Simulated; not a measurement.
# Mo2Br: a trial structure relaxed, part 3 of 3

Aim: relax a trial structure of Mo2Br and see where it ends.

DFT PBE, scalar-relativistic, plane waves, PAW. The steps go on from the part before.

## Step 4: Final relaxation

The end of the coarse run is made exact in the group found at a tolerance of 0.06 Å and reduced to its primitive cell. The moments had died out, so spin is switched off.

The input, input.yaml:

```yaml
crystal:
  lattice:
    - [0.0, 2.9819524154, 2.9819524154]
    - [2.9819524154, 0.0, 2.9819524154]
    - [2.9819524154, 2.9819524154, 0.0]
  atoms:
    - { symbol: Mo, position: [0.25, 0.25, 0.25] }
    - { symbol: Mo, position: [0.75, 0.75, 0.75] }
    - { symbol: Br, position: [0.0, 0.0, 0.0] }
basis:
  ecutwfc: 420
kpoints:
  mp_grid: { grid: [14, 14, 14] }
hamiltonian:
  xc: pbe
scf:
  occupations: { method: gaussian, width: 0.1 }
output:
  forces: true
  stress: true
  eigenvalues: true
  write_density: true
  write_potential: true
  elf: true
  volumetric_format: npy
relax:
  adjacent_minimum: "off"
  f_tol: 0.01
  max_steps: 80
  cell: { stress_tol: 0.05 }
```

The run is started by

```sh
> dft run input.yaml --threads 1 --pin off --max-ram 2560MiB --backend cpu --events-out ev --progress --plain --runs-dir out
```

What it wrote:

```text
Warning: RAYON_NUM_THREADS=1 ignored (pool sized by the plan → 1); use --threads N
Engine: dft, x86_64-unknown-linux-gnu
Pseudopotentials: kind: paw
Pseudopotential: Mo, paw, valence charge 14, recommended cutoff 420 eV (normal), Mo.paw
Pseudopotential: Br, paw, valence charge 7, recommended cutoff 420 eV (normal), Br.paw
Functional definition: PBE
  parameter kappa = 0.804
  parameter beta = 0.06672455060314922
  exchange = pbe_x(kappa = kappa, mu = beta*pi^2/3)
  correlation = pbe_c(beta = beta)
Crystal: 3 atoms, lattice volume = 53.031 Å³
Basis set: ecut = 420 eV, 1037 PW (Γ), exchange–correlation on 60×60×60 points (8 copies of the dense FFT grid, shifted against one another)
Bands: 22, of which v1, the nominal top of the filled ones, is band 18 counted from 1 (17 counted from 0)
Symmetry: 48 space group operations
Space group: Fm-3m (ITA 225), of the structure as read, at distance tolerance 3.8e-5 Å
k-points: 104 of 2744
Non-local potential: Mo, projectors of the file, l = 0: 3, l = 1: 2, l = 2: 2, l = 3: 1
Non-local potential: Br, projectors of the file, l = 0: 2, l = 1: 2, l = 2: 2
PAW form: soft (Blöchl's): semilocal exchange-correlation on the pseudo side does not see the compensation charge
PAW one-centre angular grid: Mo, 590 points (default); XC on 64 Gauss nodes
PAW one-centre angular grid: Br, 110 points (default); XC on 64 Gauss nodes
Initial density: superposition of atomic densities (neutral atoms: chi_scale 0, normalization atom), corrected by the library's trained network
Initial wavefunctions: pseudopotential atomic-orbital guess
Functional: x = pbe(κ = 0.804, μ = 0.2195149727645171), c = pbe(β = 0.06672455060314922)
SCF iter   1: F=—  HF=-12690.551836 eV  |F-HF|=—  |Δ(HF+E_count)|=         —  Δρ=6.54e-3  dr2=2.34e-2  ethr=1.77e-3  ⟨swp⟩=5.9  Hψ=10492  notcnv=0
preconditioner: auto → Kerker (q_TF=auto, 2.546 Å⁻¹)  [metal: Δε(μ)=0.004 eV  Ē_g=6.724 eV  σ=0.100 eV  W_gap=0.02  n_scr=14 (ndim 8)  ℏωp=22.2 eV  f_vac=0.000  D(μ)=4.55/eV (n_scr^D=58)]
SCF iter   2: F=—  HF=-12690.549155 eV  |F-HF|=—  |Δ(HF+E_count)|=   2.68e-3  Δρ=3.48e-3  dr2=6.05e-3  ethr=6.68e-5  ⟨swp⟩=2.1  Hψ=3739  notcnv=0  defer=2
SCF iter   3: F=—  HF=-12690.548166 eV  |F-HF|=—  |Δ(HF+E_count)|=   9.89e-4  Δρ=4.22e-4  dr2=6.50e-5  ethr=1.73e-5  ⟨swp⟩=2.0  Hψ=3096  notcnv=0  defer=3
SCF iter   4: F=—  HF=-12690.548161 eV  |F-HF|=—  |Δ(HF+E_count)|=   5.09e-6  Δρ=6.47e-5  dr2=1.87e-6  ethr=1.86e-7  ⟨swp⟩=2.1  Hψ=3250  notcnv=0  defer=3
SCF iter   5: F=—  HF=-12690.548162 eV  |F-HF|=—  |Δ(HF+E_count)|=   9.01e-7  Δρ=1.60e-5  dr2=1.98e-7  ethr=5.35e-9  ⟨swp⟩=2.3  Hψ=3897  notcnv=0  defer=3
SCF iter   6: F=-12690.548162 eV  HF=-12690.548162 eV  |F-HF|=7.64e-10  |Δ(HF+E_count)|=   6.80e-9  Δρ=4.79e-6  dr2=1.42e-8  ethr=2.86e-10  ⟨swp⟩=11.5  Hψ=17005  notcnv=0
SCF 1 converged in 6 iterations: F = -12690.548162 eV  dr2 = 1.42e-8
relax step   1: F+E_penalty+E_count = -12690.54816197 eV  Δ(F+E_penalty+E_count) = +0.000e0 eV  max|allowed force component| = 2.506e-18 eV/Å  Δτ_max = 0.0000 Å  P = -0.260 GPa  Ω = 53.031 Å³  (6 SCF iters, dr2 threshold 1.00e-7 eV, accepted)
Crystal: 3 atoms, lattice volume = 52.884 Å³
Initial density: handed on by an earlier stage of this run
Initial wavefunctions: those handed on with the density
iter 1 solved again at ethr=3.02e-8 eV; its pass at ethr=3.10e-3 eV (dr2=1.06e-5 eV) is discarded
SCF iter   1: F=—  HF=-12690.548242 eV  |F-HF|=—  |Δ(HF+E_count)|=         —  Δρ=1.18e-4  dr2=8.14e-6  ethr=3.02e-8  ⟨swp⟩=3.4  Hψ=14110  notcnv=0
preconditioner: auto → Kerker (q_TF=auto, 2.547 Å⁻¹)  [metal: Δε(μ)=0.005 eV  Ē_g=6.780 eV  σ=0.100 eV  W_gap=0.03  n_scr=14 (ndim 8)  ℏωp=22.3 eV  f_vac=0.000  D(μ)=4.51/eV (n_scr^D=58)]
SCF iter   2: F=—  HF=-12690.548235 eV  |F-HF|=—  |Δ(HF+E_count)|=   6.67e-6  Δρ=6.48e-5  dr2=2.43e-6  ethr=2.33e-8  ⟨swp⟩=1.1  Hψ=2296  notcnv=0
iter 3 did not close the SCF: its close was put off for the readings that it lacked (scf_convergence_deferred on its scf_iter line)
SCF iter   3: F=-12690.548234 eV  HF=-12690.548234 eV  |F-HF|=1.51e-8  |Δ(HF+E_count)|=   7.36e-7  Δρ=8.97e-6  dr2=4.11e-8  ethr=6.96e-9  ⟨swp⟩=2.1  Hψ=3025  notcnv=0
iter 4 did not close the SCF: its close was put off for the readings that it lacked (scf_convergence_deferred on its scf_iter line)
SCF iter   4: F=-12690.548234 eV  HF=-12690.548234 eV  |F-HF|=7.79e-10  |Δ(HF+E_count)|=   1.02e-8  Δρ=1.96e-6  dr2=2.40e-9  ethr=1.17e-10  ⟨swp⟩=2.1  Hψ=3213  notcnv=0
iter 5 did not close the SCF: its close was put off for the readings that it lacked (scf_convergence_deferred on its scf_iter line)
SCF iter   5: F=-12690.548234 eV  HF=-12690.548234 eV  |F-HF|=8.37e-11  |Δ(HF+E_count)|=  2.44e-10  Δρ=5.47e-7  dr2=3.10e-10  ethr=6.87e-12  ⟨swp⟩=2.3  Hψ=3273  notcnv=0
SCF iter   6: F=-12690.548234 eV  HF=-12690.548234 eV  |F-HF|=1.82e-12  |Δ(HF+E_count)|=  4.00e-11  Δρ=1.34e-7  dr2=1.20e-11  ethr=1.00e-12  ⟨swp⟩=5.9  Hψ=12025  notcnv=0
SCF 2 converged in 6 iterations: F = -12690.548234 eV  dr2 = 1.20e-11
relax step   2: F+E_penalty+E_count = -12690.54823431 eV  Δ(F+E_penalty+E_count) = -7.234e-5 eV  max|allowed force component| = 1.465e-17 eV/Å  Δτ_max = 0.0000 Å  P = +0.161 GPa  Ω = 52.884 Å³  energy of the carried Pulay correction = +2.613e-5 eV  (6 SCF iters, dr2 threshold 1.69e-7 eV, accepted)
Crystal: 3 atoms, lattice volume = 52.940 Å³
iter 1 solved again at ethr=4.48e-9 eV; its pass at ethr=3.10e-3 eV (dr2=1.57e-6 eV) is discarded
SCF iter   1: F=—  HF=-12690.548258 eV  |F-HF|=—  |Δ(HF+E_count)|=         —  Δρ=4.47e-5  dr2=1.20e-6  ethr=4.48e-9  ⟨swp⟩=3.5  Hψ=14143  notcnv=0
preconditioner: auto → Kerker (q_TF=auto, 2.546 Å⁻¹)  [metal: Δε(μ)=0.005 eV  Ē_g=6.772 eV  σ=0.100 eV  W_gap=0.03  n_scr=14 (ndim 8)  ℏωp=22.2 eV  f_vac=0.000  D(μ)=4.52/eV (n_scr^D=58)]
SCF iter   2: F=—  HF=-12690.548253 eV  |F-HF|=—  |Δ(HF+E_count)|=   5.58e-6  Δρ=2.47e-5  dr2=3.61e-7  ethr=3.42e-9  ⟨swp⟩=1.1  Hψ=2295  notcnv=0
iter 3 did not close the SCF: its close was put off for the readings that it lacked (scf_convergence_deferred on its scf_iter line)
SCF iter   3: F=-12690.548252 eV  HF=-12690.548252 eV  |F-HF|=2.29e-9  |Δ(HF+E_count)|=   1.11e-7  Δρ=3.53e-6  dr2=6.90e-9  ethr=1.03e-9  ⟨swp⟩=2.0  Hψ=3007  notcnv=0
iter 4 did not close the SCF: its close was put off for the readings that it lacked (scf_convergence_deferred on its scf_iter line)
SCF iter   4: F=-12690.548252 eV  HF=-12690.548252 eV  |F-HF|=1.66e-10  |Δ(HF+E_count)|=   1.87e-9  Δρ=8.58e-7  dr2=5.53e-10  ethr=1.97e-11  ⟨swp⟩=2.1  Hψ=3191  notcnv=0
iter 5 did not close the SCF: its close was put off for the readings that it lacked (scf_convergence_deferred on its scf_iter line)
SCF iter   5: F=-12690.548252 eV  HF=-12690.548252 eV  |F-HF|=2.00e-11  |Δ(HF+E_count)|=  6.00e-11  Δρ=2.61e-7  dr2=6.91e-11  ethr=1.58e-12  ⟨swp⟩=2.4  Hψ=3244  notcnv=0
SCF iter   6: F=-12690.548252 eV  HF=-12690.548252 eV  |F-HF|=3.64e-12  |Δ(HF+E_count)|=  1.27e-11  Δρ=5.47e-8  dr2=1.76e-12  ethr=1.00e-12  ⟨swp⟩=5.1  Hψ=11000  notcnv=0
SCF 3 converged in 6 iterations: F = -12690.548252 eV  dr2 = 1.76e-12
relax step   3: F+E_penalty+E_count = -12690.54825243 eV  Δ(F+E_penalty+E_count) = -1.813e-5 eV  max|allowed force component| = 2.737e-17 eV/Å  Δτ_max = 0.0000 Å  P = -0.001 GPa  Ω = 52.940 Å³  energy of the carried Pulay correction = +1.615e-5 eV  (6 SCF iters, accepted)
Initial wavefunctions: pseudopotential atomic-orbital guess (no wavefunctions were taken with the density)
iter 1 solved again at ethr=2.12e-8 eV; its pass at ethr=3.10e-3 eV (dr2=7.41e-6 eV) is discarded
SCF iter   1: F=—  HF=-12690.548245 eV  |F-HF|=—  |Δ(HF+E_count)|=         —  Δρ=2.32e-6  dr2=4.10e-10  ethr=2.12e-8  ⟨swp⟩=4.5  Hψ=19379  notcnv=0
eigensolver tolerance schedule: the retry pair's looser diagonalisation over-reported the residual by 18098.72 of it (diagonalisation noise at 0.14 of the residual, at the tolerance the schedule requests for it); recorded, not acted on — ethr = c·dr2/N_el stays at c = 1.0e-1
preconditioner: auto → Kerker (q_TF=auto, 2.546 Å⁻¹)  [metal: Δε(μ)=0.004 eV  Ē_g=6.772 eV  σ=0.100 eV  W_gap=0.02  n_scr=14 (ndim 8)  ℏωp=22.2 eV  f_vac=0.000  D(μ)=4.52/eV (n_scr^D=58)]
SCF iter   2: F=—  HF=-12690.548239 eV  |F-HF|=—  |Δ(HF+E_count)|=   5.33e-6  Δρ=1.14e-6  dr2=1.05e-10  ethr=1.17e-12  ⟨swp⟩=4.0  Hψ=5941  notcnv=0
iter 3 did not close the SCF: its close was put off for the readings that it lacked (scf_convergence_deferred on its scf_iter line)
SCF iter   3: F=-12690.548239 eV  HF=-12690.548239 eV  |F-HF|=9.09e-12  |Δ(HF+E_count)|=  6.00e-11  Δρ=2.37e-7  dr2=4.86e-12  ethr=1.00e-12  ⟨swp⟩=1.0  Hψ=2288  notcnv=0
iter 4 did not close the SCF: its close was put off for the readings that it lacked (scf_convergence_deferred on its scf_iter line)
SCF iter   4: F=-12690.548239 eV  HF=-12690.548239 eV  |F-HF|=5.46e-12  |Δ(HF+E_count)|=  9.09e-12  Δρ=4.21e-8  dr2=3.39e-13  ethr=1.00e-12  ⟨swp⟩=1.0  Hψ=2288  notcnv=0
iter 5 did not close the SCF: its close was put off for the readings that it lacked (scf_convergence_deferred on its scf_iter line)
SCF iter   5: F=-12690.548239 eV  HF=-12690.548239 eV  |F-HF|=0.00e0  |Δ(HF+E_count)|=  1.82e-12  Δρ=7.16e-9  dr2=2.50e-14  ethr=1.00e-12  ⟨swp⟩=1.0  Hψ=2289  notcnv=0
iter 6 did not close the SCF: its close was put off for the readings that it lacked (scf_convergence_deferred on its scf_iter line)
SCF iter   6: F=-12690.548239 eV  HF=-12690.548239 eV  |F-HF|=1.82e-12  |Δ(HF+E_count)|=    0.00e0  Δρ=2.79e-9  dr2=4.26e-15  ethr=1.00e-12  ⟨swp⟩=1.0  Hψ=2291  notcnv=0
SCF iter   7: F=-12690.548239 eV  HF=-12690.548239 eV  |F-HF|=3.64e-12  |Δ(HF+E_count)|=  1.82e-12  Δρ=9.41e-10  dr2=3.20e-16  ethr=1.00e-12  ⟨swp⟩=3.0  Hψ=6876  notcnv=0
SCF 4 converged in 7 iterations: F = -12690.548239 eV  dr2 = 3.20e-16
relax step   4: F+E_penalty+E_count = -12690.54823940 eV  Δ(F+E_penalty+E_count) = +1.303e-5 eV  max|allowed force component| = 2.583e-17 eV/Å  Δτ_max = 0.0000 Å  P = -0.000 GPa  Ω = 52.940 Å³  stress off target by 4.45e-4 GPa  SCF on the basis re-selected at this cell (its energy is not comparable with the rows above)  (7 SCF iters)
basis re-selected at this cell: Δ(F+E_penalty+E_count) = +1.303e-5 eV, ΔP = +0.000 GPa vs the last step (what re-selecting the basis moved, of the pressure what is left beyond the Pulay correction that the steps carried, after the strain that the cell walked since its last selection, with what the two solves' SCF thresholds leave and, on support functions, any second-order correction that the steps lacked; it is no measure of the basis error at this ecutwfc). This SCF's stress stands 4.45e-4 GPa from its target on what of the cell is left free (relax.cell.stress_tol is 5.00e-2 GPa) and its largest allowed force component is 2.58e-17 eV/Å (relax.f_tol is 1.00e-2 eV/Å): within both
SCF converged after 7 iterations
Free energy (F): -12690.548239 eV
Harris-Foulkes:  -12690.548239 eV  (|F-HF|=3.64e-12)
Internal energy: -12690.525659 eV  (E = F + TS)
E sigma→0 (E₀):  -12690.536949 eV
Entropy (-TS):   -0.022580 eV (-7.527 meV/atom)
Fermi energy:    16.616544 eV
--- Per-component energies (eV) ---
  E_band       = -185.828425
  E_kinetic    = 1022.646063
  E_local      = -2201.484476  (includes V_loc(G=0)·N_el)
  E_nonlocal   = 361.018159
  E_hartree    = 747.720724
  E_xc         = -630.506576
  E_vxc        = -561.011854  (∫ρ·V_xc dr)
  E_paw        = -8651.866938  (= ΣΔE_a)
  E_vpaw       = -302.437877  (= ΣTr[D̂ρ^β])
  E_aug_tail   = 0.000111  (compensation charges beyond the density's cutoff)
  E_ewald      = -3338.052727
  E_smearing   = -0.022580  (= −TS)
  E_closure    = 0.000000  (closes the sum)
  Σ components = -12690.548239   (vs F -12690.548239, Δ=0.00e0)
--- Forces (eV/Å), atoms counted from 1 ---
  atom   1  Mo     0.00000000    -0.00000000    -0.00000000
  atom   2  Mo    -0.00000000     0.00000000     0.00000000
  atom   3  Br    -0.00000000     0.00000000    -0.00000000
  max |Σ_I F_I| component: 2.31e-18 eV/Å
--- Stress (GPa, compression-positive) ---
       -0.000445      -0.000000       0.000000
       -0.000000      -0.000445      -0.000000
        0.000000      -0.000000      -0.000445
  P = ⅓ Tr σ = -0.0004 GPa (-0.004 kbar)
--- Band table (eV; the first three rows and the last of 104) ---
  k-point 0: bands = ["-44.3258", "-44.1991", "-18.5963", "-18.5963", "-18.5963", "-18.2534", "-18.2534", "-18.2534", "-2.5942", "8.3548", "8.3548", "8.3548", "12.9570", "12.9570", "14.3663", "17.8246", "17.8246", "17.8246", "18.5982", "18.5982", "18.5982", "19.8485"]
  k-point 1: bands = ["-44.3242", "-44.2007", "-18.5935", "-18.5924", "-18.5924", "-18.2600", "-18.2581", "-18.2581", "-2.5766", "8.3341", "8.3792", "8.3792", "13.0049", "13.0049", "14.5324", "17.4046", "17.6455", "17.6455", "18.7261", "18.7261", "18.9168", "19.5336"]
  k-point 2: bands = ["-44.3194", "-44.2052", "-18.5853", "-18.5808", "-18.5808", "-18.2788", "-18.2719", "-18.2719", "-2.5273", "8.2888", "8.4489", "8.4489", "13.1480", "13.1480", "14.9930", "16.7600", "17.2674", "17.2674", "18.8717", "18.8717", "18.9965", "18.9965"]
  k-point 103: bands = ["-44.2658", "-44.2564", "-18.7301", "-18.6905", "-18.4901", "-18.3879", "-18.1903", "-18.1800", "-2.1485", "8.3485", "8.7154", "9.3930", "13.3968", "14.0909", "14.1816", "15.8403", "16.1343", "16.1990", "16.6062", "17.5034", "18.7749", "19.0415"]
--- Relaxed structure (3 steps of the walk, 3 accepted, 1 SCFs on fresh bases) ---
  F+E_penalty+E_count = -12690.54823940 eV   max|allowed force component| = 2.583e-17 eV/Å   (the final SCF, on the basis selected at the relaxed cell)
  cell:  # Å, volume = 52.9401 Å³
    - [5.366063672143168e-34, 2.9802420764701294, 2.9802420764701294]
    - [2.9802420764701294, 1.9107645123358468e-34, 2.9802420764701294]
    - [2.9802420764701294, 2.9802420764701294, -1.1146126321959088e-35]
  atoms:
    - { symbol: Mo, position: [0.25, 0.25, 0.25] }
    - { symbol: Mo, position: [0.7499999999999999, 0.7499999999999999, 0.7499999999999999] }
    - { symbol: Br, position: [9.355749312241551e-37, 1.6549514607384617e-35, 2.4657830677993973e-35] }
```

Run time: 49 s. Hardware: 1 thread of Intel Xeon at 2.50GHz (Skylake/Cascade Lake), shared host; peak memory 0.43 GiB.

Relaxation path:

```
step  E - E(step 1) (eV/cell)  largest force component (eV/Å)  pressure (GPa)  volume (Å³)
   1                   0.0000                          0.0000           -0.26        53.03
   2                  -0.0001                          0.0000            0.16        52.88
   3                  -0.0001                          0.0000            0.00        52.94
   4                  -0.0001                          0.0000            0.00        52.94
```

Step 1 is the start. Step 4 repeats the geometry before it on a plane-wave basis chosen anew for that cell, so its energy need not be comparable with the rows above.

Lengths and angles in the start's conventional setting:

|  | before | after | change |
| --- | --- | --- | --- |
| a (Å) | 5.964 | 5.960 | -0.1 % |
| b (Å) | 5.964 | 5.960 | -0.1 % |
| c (Å) | 5.964 | 5.960 | -0.1 % |
| volume (Å³/atom) | 17.68 | 17.65 | -0.2 % |
| shortest distance (Å) | 2.582 | 2.581 | -0.1 % |
| space group (0.01 Å) | Fm-3m | Fm-3m | same |

Forces and stress were held to the start's 48 operations: a distortion of lower symmetry was not tested.

Axes a, b and c in the maps are those of this run's conventional cell (a, b, c = 5.960, 5.960, 5.960 Å).

Density in a lattice plane of the grid's cell (edges 5.96 and 5.96 Å, at 0.250 of the third edge), which holds Mo.

Ten even steps from ' ' (0.16 e/Å³) to '@' (6.42 e/Å³):
```
                                                
          ......                  ......        
      ..::++**++::..          ..::++**++::..    
      ::**@@@@@@**::          ::**@@@@@@**::    
      --##@@@@@@##--          --##@@@@@@##--    
      ::**@@@@@@**::          ::**@@@@@@**::    
      ..::++**++::..          ..::++**++::..    
          ......                  ......        
                                                
                                                
                                                
          ......                  ......        
      ..::++**++::..          ..::++**++::..    
      ::**@@@@@@**::          ::**@@@@@@**::    
      --##@@@@@@##--          --##@@@@@@##--    
      ::**@@@@@@**::          ::**@@@@@@**::    
      ..::++**++::..          ..::++**++::..    
          ......                  ......        
                                                
                                                
```
Columns run along the first of these edges and rows up along the second, over one cell in 24 and 20 even steps from the bottom left corner. Atoms in the plane (fractional): Mo at (0.25, 0.25), Mo at (0.75, 0.75), Mo at (0.25, 0.75), Mo at (0.75, 0.25).

ELF in the same plane.

Ten even steps from ' ' (0.17) to '@' (0.73):
```
        ....::....              ....::....      
..      ..==++==::      ..      ..==++==::      
....  ::##@@@@@@##::  ......  ::##@@@@@@##::  ..
::..::##@@%%##%%@@##::..::..::##@@%%##%%@@##::..
--::--%%@@++..++@@%%--::--::--%%@@++..++@@%%--::
::..::##@@%%##%%@@##::..::..::##@@%%##%%@@##::..
....  ::##@@@@@@##::  ......  ::##@@@@@@##::  ..
..      ::==++==..      ..      ::==++==..      
        ....::....              ....::....      
      ..::::--::::..          ..::::--::::..    
        ....::....              ....::....      
..      ..==++==::      ..      ..==++==::      
....  ::##@@@@@@##::  ......  ::##@@@@@@##::  ..
::..::##@@%%##%%@@##::..::..::##@@%%##%%@@##::..
--::--%%@@++..++@@%%--::--::--%%@@++..++@@%%--::
::..::##@@%%##%%@@##::..::..::##@@%%##%%@@##::..
....  ::##@@@@@@##::  ......  ::##@@@@@@##::  ..
..      ::==++==..      ..      ::==++==..      
        ....::....              ....::....      
      ..::::--::::..          ..::::--::::..    
```
Columns run along the first of these edges and rows up along the second, over one cell in 24 and 20 even steps from the bottom left corner. Atoms in the plane (fractional): Mo at (0.25, 0.25), Mo at (0.75, 0.75), Mo at (0.25, 0.75), Mo at (0.75, 0.25).

Both are smooth fields of the valence electrons: close to the nuclei they are not physical.

The highest ELF values outside the cores: 0.83 in the shell around Br, 0.8 Å from Br.

## Step 5: Variant: lower_state_search off

The input, input.yaml:

```yaml
crystal:
  lattice:
    - [0.0, 2.9802420765, 2.9802420765]
    - [2.9802420765, 0.0, 2.9802420765]
    - [2.9802420765, 2.9802420765, 0.0]
  atoms:
    - { symbol: Mo, position: [0.25, 0.25, 0.25] }
    - { symbol: Mo, position: [0.75, 0.75, 0.75] }
    - { symbol: Br, position: [0.0, 0.0, 0.0] }
basis:
  ecutwfc: 420
kpoints:
  mp_grid: { grid: [14, 14, 14] }
hamiltonian:
  xc: pbe
scf:
  occupations: { method: gaussian, width: 0.1 }
  lower_state_search: "off"
output:
  forces: true
  eigenvalues: true
  stress: true
```

The run is started by

```sh
> dft run input.yaml --threads 1 --pin off --max-ram 2560MiB --backend cpu --events-out ev --progress --plain --runs-dir out
```

What it wrote (excerpt; [...] marks lines left out):

```text
Warning: RAYON_NUM_THREADS=1 ignored (pool sized by the plan → 1); use --threads N
[...]
[... 4 set-up lines as earlier in the session ...]
[...]
Crystal: 3 atoms, lattice volume = 52.940 Å³
[...]
Fermi energy:    16.616571 eV
[...]
--- Forces (eV/Å), atoms counted from 1 ---
  atom   1  Mo    -0.00000000     0.00000000     0.00000000
  atom   2  Mo    -0.00000000     0.00000000    -0.00000000
  atom   3  Br    -0.00000000    -0.00000000    -0.00000000
[...]
--- Stress (GPa, compression-positive) ---
       -0.000274       0.000000       0.000000
        0.000000      -0.000274       0.000000
       -0.000000      -0.000000      -0.000274
  P = ⅓ Tr σ = -0.0003 GPa (-0.003 kbar)
--- Band table (eV; the first three rows and the last of 104) ---
[... band rows left out ...]
[...]
```

Run time: 11 s. Hardware: 1 thread of Intel Xeon at 2.50GHz (Skylake/Cascade Lake), shared host; peak memory 0.41 GiB.

| run | ending | energy change | pressure (GPa) | gap (eV) | force (eV/Å) | cycles | time |
| --- | --- | --- | --- | --- | --- | --- | --- |
| step 4 | converged | 0 | 0.0 | 0.00 | 0.00 | - | 49 s |
| variant | converged | 0.0 meV/atom | 0.0 | 0.00 | 0.00 | 6 | 11 s |

The changed input (search for lower states) leaves the energy the same to the digits printed.

## Step 6: What came out

This closing draws on all 3 parts. Changes of volume or cell count from the first structure of part 1.

| quantity | value |
| --- | --- |
| symmetry at the end (tolerance 0.05 Å) | space group Fm-3m (No. 225) |
| conventional cell | a = 5.960 Å, b = 5.960 Å, c = 5.960 Å, α = 90.00°, β = 90.00°, γ = 90.00° |
| volume | 17.65 Å³/atom |
| energy over the elements | +1.56 eV/atom |
| gap on the mesh | none (metal) |

In words: The space group Fm-3m (No. 225) is kept, and the volume per atom shrinks by 7.0 % from the first guess. With a positive formation energy it can't be a ground state. No finished test with a distortion of lower symmetry is shown, so the end may be a saddle point. A spin-polarised run here lost its starting moments, which speaks against magnetism, though one start doesn't rule it out. Other magnetic orders were not searched.
